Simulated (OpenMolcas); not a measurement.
# Pt⁶⁺ among point charges: CASSCF and CASPT2 levels and susceptibility, part 2 of 2

How does a field of 6 point charges split the states of Pt⁶⁺, and what χT follows?

OpenMolcas 26.06; ANO-RCC-VDZP, DKH2, active space 4 electrons in 5 orbitals (5d), orbitals: per spin and parity. Surroundings: 6 point charges of -1.5 e arranged as a trigonal antiprism (D3d), 2.32 Å from the ion, with a polar angle of 56.4° against the regular 54.74°. Earlier steps stand in the parts before.

## 7. CASPT2: IPEA 0.25, imaginary shift 0.1 (closed shells correlated: 5s 5p)

Contents of a.inp:

```
>>> COPY JOB001 $Project.JobIph
&CASPT2
Multistate=5 1 2 3 4 5
NoMult
Frozen=14 16
IPEA=0.25
Imaginary=0.1
MaxIter=60
WThr=0.0 0.3 0.05
PrWF=0.5
NoMix
>>> COPY JOB002 $Project.JobIph
&CASPT2
Multistate=45 1 2 3 4 5 6 7 8 9 10 11 12 13 14 15 16 17 18 19 20 21 22
23 24 25 26 27 28 29 30 31 32 33 34 35 36 37 38 39 40 41 42 43 44 45
NoMult
Frozen=14 16
IPEA=0.25
Imaginary=0.1
MaxIter=60
WThr=0.0 0.3 0.05
PrWF=0.5
NoMix
>>> COPY JOB003 $Project.JobIph
&CASPT2
Multistate=50 1 2 3 4 5 6 7 8 9 10 11 12 13 14 15 16 17 18 19 20 21 22
23 24 25 26 27 28 29 30 31 32 33 34 35 36 37 38 39 40 41 42 43 44 45 46
47 48 49 50
NoMult
Frozen=14 16
IPEA=0.25
Imaginary=0.1
MaxIter=60
WThr=0.0 0.3 0.05
PrWF=0.5
NoMix
```

Launch:

```
> OMP_NUM_THREADS=1 MOLCAS_MEM=1689 MOLCAS_PROJECT=a pymolcas a.inp > a.log
```

Log:

```text
Orbital specifications:
      -----------------------

      Symmetry species                           1   2
                                                ag  au
      Frozen orbitals                           14  16
      Inactive orbitals                          1   3
      Active orbitals                            5   0
      Secondary orbitals                         7  13
      Deleted orbitals                           0   0
      Number of basis functions                 27  32
Type of calculation                        SS-CASPT2
      Fock operator                              state-specific
      IPEA shift                                 0.25
      Real shift                                 0.00
      Imaginary shift                            0.10
      The input orbitals will be transformed to quasi-canonical
Reference energy:      -18399.8284827623
      E2 (Non-variational):      -0.1549251699
      Shift correction:          -0.0000530737
      E2 (Variational):          -0.1549782436
      Total energy:          -18399.9834610060
      Residual norm:              0.0000005800
      Reference weight:           0.97289
      Contributions to the CASPT2 correlation energy
      Active & Virtual Only:         -0.0206765310
      One Inactive Excited:          -0.0784013939
      Two Inactive Excited:          -0.0558472450
Reference energy:      -18399.8284827497
      E2 (Non-variational):      -0.1548590912
      Shift correction:          -0.0000529716
      E2 (Variational):          -0.1549120628
      Total energy:          -18399.9833948125
      Residual norm:              0.0000005931
      Reference weight:           0.97291
      Contributions to the CASPT2 correlation energy
      Active & Virtual Only:         -0.0206309921
      One Inactive Excited:          -0.0783905163
      Two Inactive Excited:          -0.0558375827
::    CASPT2 Root  1     Total energy: -18399.98346101
::    CASPT2 Root  2     Total energy: -18399.98339481
::    CASPT2 Root  3     Total energy: -18399.97344062
::    CASPT2 Root  4     Total energy: -18399.97349801
::    CASPT2 Root  5     Total energy: -18399.96989923
Orbital specifications:
      -----------------------

      Symmetry species                           1   2
                                                ag  au
      Frozen orbitals                           14  16
      Inactive orbitals                          1   3
      Active orbitals                            5   0
      Secondary orbitals                         7  13
      Deleted orbitals                           0   0
      Number of basis functions                 27  32
Type of calculation                        SS-CASPT2
      Fock operator                              state-specific
      IPEA shift                                 0.25
      Real shift                                 0.00
      Imaginary shift                            0.10
      The input orbitals will be transformed to quasi-canonical
Reference energy:      -18399.7368011683
      E2 (Non-variational):      -0.1564804475
      Shift correction:          -0.0000549328
      E2 (Variational):          -0.1565353803
      Total energy:          -18399.8933365485
      Residual norm:              0.0000002452
      Reference weight:           0.97257
      Contributions to the CASPT2 correlation energy
      Active & Virtual Only:         -0.0204359925
      One Inactive Excited:          -0.0824884392
      Two Inactive Excited:          -0.0535560158
Reference energy:      -18399.7359125184
      E2 (Non-variational):      -0.1564708414
      Shift correction:          -0.0000549568
      E2 (Variational):          -0.1565257982
      Total energy:          -18399.8924383166
      Residual norm:              0.0000002445
      Reference weight:           0.97256
      Contributions to the CASPT2 correlation energy
      Active & Virtual Only:         -0.0203845304
      One Inactive Excited:          -0.0825829673
      Two Inactive Excited:          -0.0535033437
::    CASPT2 Root  1     Total energy: -18399.89333655
::    CASPT2 Root  2     Total energy: -18399.89243832
::    CASPT2 Root  3     Total energy: -18399.89247392
::    CASPT2 Root  4     Total energy: -18399.88887254
::    CASPT2 Root  5     Total energy: -18399.88862038
::    CASPT2 Root  6     Total energy: -18399.88544104
::    CASPT2 Root  7     Total energy: -18399.88481293
::    CASPT2 Root  8     Total energy: -18399.88474331
::    CASPT2 Root  9     Total energy: -18399.88489924
::    CASPT2 Root 10     Total energy: -18399.88481088
::    CASPT2 Root 11     Total energy: -18399.88470553
::    CASPT2 Root 12     Total energy: -18399.88105729
::    CASPT2 Root 13     Total energy: -18399.88011374
::    CASPT2 Root 14     Total energy: -18399.87817953
::    CASPT2 Root 15     Total energy: -18399.87839170
::    CASPT2 Root 16     Total energy: -18399.87463228
::    CASPT2 Root 17     Total energy: -18399.87522820
::    CASPT2 Root 18     Total energy: -18399.87519674
::    CASPT2 Root 19     Total energy: -18399.87193851
::    CASPT2 Root 20     Total energy: -18399.86730654
::    CASPT2 Root 21     Total energy: -18399.86729146
::    CASPT2 Root 22     Total energy: -18399.86755596
::    CASPT2 Root 23     Total energy: -18399.86675520
::    CASPT2 Root 24     Total energy: -18399.86676047
::    CASPT2 Root 25     Total energy: -18399.86533965
::    CASPT2 Root 26     Total energy: -18399.86531828
::    CASPT2 Root 27     Total energy: -18399.86431423
::    CASPT2 Root 28     Total energy: -18399.85900791
::    CASPT2 Root 29     Total energy: -18399.85865558
::    CASPT2 Root 30     Total energy: -18399.85863589
Orbital specifications:
      -----------------------

      Symmetry species                           1   2
                                                ag  au
      Frozen orbitals                           14  16
      Inactive orbitals                          1   3
      Active orbitals                            5   0
      Secondary orbitals                         7  13
      Deleted orbitals                           0   0
      Number of basis functions                 27  32
Type of calculation                        SS-CASPT2
      Fock operator                              state-specific
      IPEA shift                                 0.25
      Real shift                                 0.00
      Imaginary shift                            0.10
      The input orbitals will be transformed to quasi-canonical
Reference energy:      -18399.6888800574
      E2 (Non-variational):      -0.1582914229
      Shift correction:          -0.0000559755
      E2 (Variational):          -0.1583473983
      Total energy:          -18399.8472274557
      Residual norm:              0.0000001761
      Reference weight:           0.97203
      Contributions to the CASPT2 correlation energy
      Active & Virtual Only:         -0.0194810430
      One Inactive Excited:          -0.0876513716
      Two Inactive Excited:          -0.0511590083
Reference energy:      -18399.6888800558
      E2 (Non-variational):      -0.1581171830
      Shift correction:          -0.0000557804
      E2 (Variational):          -0.1581729634
      Total energy:          -18399.8470530193
      Residual norm:              0.0000001767
      Reference weight:           0.97208
      Contributions to the CASPT2 correlation energy
      Active & Virtual Only:         -0.0194300430
      One Inactive Excited:          -0.0875847355
      Two Inactive Excited:          -0.0511024046
::    CASPT2 Root  1     Total energy: -18399.84722746
::    CASPT2 Root  2     Total energy: -18399.84705302
::    CASPT2 Root  3     Total energy: -18399.84671807
::    CASPT2 Root  4     Total energy: -18399.84693026
::    CASPT2 Root  5     Total energy: -18399.84706696
::    CASPT2 Root  6     Total energy: -18399.84271598
::    CASPT2 Root  7     Total energy: -18399.84290519
::    CASPT2 Root  8     Total energy: -18399.84208678
::    CASPT2 Root  9     Total energy: -18399.84212330
::    CASPT2 Root 10     Total energy: -18399.83960760
::    CASPT2 Root 11     Total energy: -18399.83962738
::    CASPT2 Root 12     Total energy: -18399.84164360
::    CASPT2 Root 13     Total energy: -18399.83839645
::    CASPT2 Root 14     Total energy: -18399.83440815
::    CASPT2 Root 15     Total energy: -18399.83421446
::    CASPT2 Root 16     Total energy: -18399.83237001
::    CASPT2 Root 17     Total energy: -18399.83316825
::    CASPT2 Root 18     Total energy: -18399.83296063
::    CASPT2 Root 19     Total energy: -18399.82313345
::    CASPT2 Root 20     Total energy: -18399.82368810
::    CASPT2 Root 21     Total energy: -18399.82360594
::    CASPT2 Root 22     Total energy: -18399.82420443
::    CASPT2 Root 23     Total energy: -18399.81340412
::    CASPT2 Root 24     Total energy: -18399.81392697
::    CASPT2 Root 25     Total energy: -18399.81256187
::    CASPT2 Root 26     Total energy: -18399.80270299
::    CASPT2 Root 27     Total energy: -18399.80088812
::    CASPT2 Root 28     Total energy: -18399.80106029
::    CASPT2 Root 29     Total energy: -18399.78452966
::    CASPT2 Root 30     Total energy: -18399.78369444
```

This run took 8.1 s in all on 1 thread of Arm Neoverse V1, shared host.

SS-CASPT2: lowest energy less the reference's lowest, -0.1549 hartree; reference weights 0.964 to 0.973.

States without spin-orbit coupling:

```tsv
state	degeneracy	E (cm-1)	free-ion L (%)
5E	2	0	D (100)
5E	2	2186	D (100)
5A1	1	2969	D (100)
3A2	1	19773	H (83)
3E	2	19966	H (84)
3E	2	20780	H (98)
3A1	1	21506	H (82)
3E	2	21634	H (74)
3E	2	21651	H (79)
3A2	1	21667	H (71)
3A2	1	22468	P (32)
3A2	1	22675	F (93)
3E	2	23076	H (36)
3E	2	23751	F (79)
3A1	1	23878	F (76)
3A1	1	24469	G (96)
3A2	1	25431	G (53)
3E	2	25487	G (76)
3E	2	25606	G (63)
3E	2	25920	G (38)
3A2	1	26142	P (37)
3A1	1	27307	G (91)
3E	2	27387	G (92)
1E	2	29912	I (92)
```

With spin-orbit coupling:

```
E (cm-1)  Degeneracy  Label  2S+1               g
       0           1     A1     5                
    7590           1     A2     5                
    8060           2      E     5  0.00 0.00 2.81
   13590           2      E     5  0.00 0.00 0.49
   14090           1     A1     5                
   14300           2      E     5  0.00 0.00 2.44
   17410           1     A2     5                
   18290           1     A1     5                
   18320           2      E     5  0.00 0.00 1.07
   18830           2      E     5  0.00 0.00 3.92
   18940           1     A2     5                
   20370           2      E     5  0.00 0.00 9.72
   20450           1     A1     5                
   20490           1     A2     5                
   20760           2      E     5  0.00 0.00 4.37
   20840           1     A1     5                
   20880           2      E     5  0.00 0.00 1.85
   28100           1     A1     3                
   30280           2      E     3  0.00 0.00 4.58
   30320           1     A1     3                
   30530           2      E     3  0.00 0.00 2.14
   30770           2      E     3  0.00 0.00 3.68
   30820           1     A2     3                
   31560           1     A1     3
```

Powder χT (cm³ K/mol): 0.00 at 2 K, 0.00 at 5 K, 0.00 at 10 K, 0.00 at 20 K, 0.00 at 50 K, 0.01 at 100 K, 0.01 at 150 K, 0.02 at 200 K, 0.02 at 250 K, 0.03 at 300 K.

## 8. The methods side by side

A. CASSCF
B. SS-CASPT2, IPEA 0.25, imaginary shift 0.1 (closed shells correlated: 5s 5p)

```tsv
method	ground state	first state of that spin (cm-1)	first gap with spin-orbit (cm-1)	χT at 300 K
A	5E	5E 2137	7203.9	0.03
B	5E	5E 2186	7585.0	0.03
```

## 9. Outcome

This closing draws on all 2 parts.

| quantity | value |
| --- | --- |
| method | SS-CASPT2, IPEA 0.25, imaginary shift 0.1 (closed shells correlated: 5s 5p) |
| spin-free ground state | 5E, 2-fold in its orbital part |
| first state of the same spin within the active space | 5E at 2190 cm⁻¹ |
| lowest level | 1-fold A1 |
| next level | 7585.0 cm⁻¹ |
| χT at 300 K | 0.03 cm³ K/mol |
| effective moment at 300 K | 0.48 μB |

Cost by method:

```tsv
method	time of its own steps	time with the reference
A. CASSCF	24 s	24 s
B. SS-CASPT2, IPEA 0.25, imaginary shift 0.1, +5s 5p	8.1 s	32 s
```

Times are of one thread on a shared host.

The spin-free ground state (5E) comes to 100 % from free-ion D terms and keeps the highest spin of the shell. χT at 300 K is 0.03, against 3.01 cm³ K/mol for the spin alone, so spin-orbit coupling lowers it. An active space of the d shell alone favours high spin; real ions in strong fields can be low spin. CASPT2 does not keep the components of a term degenerate, and the means are used. The field of point charges can differ much from that of real complexes. With metal d orbitals alone active, the gaps between spin states are rough; where two lie within a few thousand cm-1, their order is open. This is an electrostatic model: the charges have no orbitals.
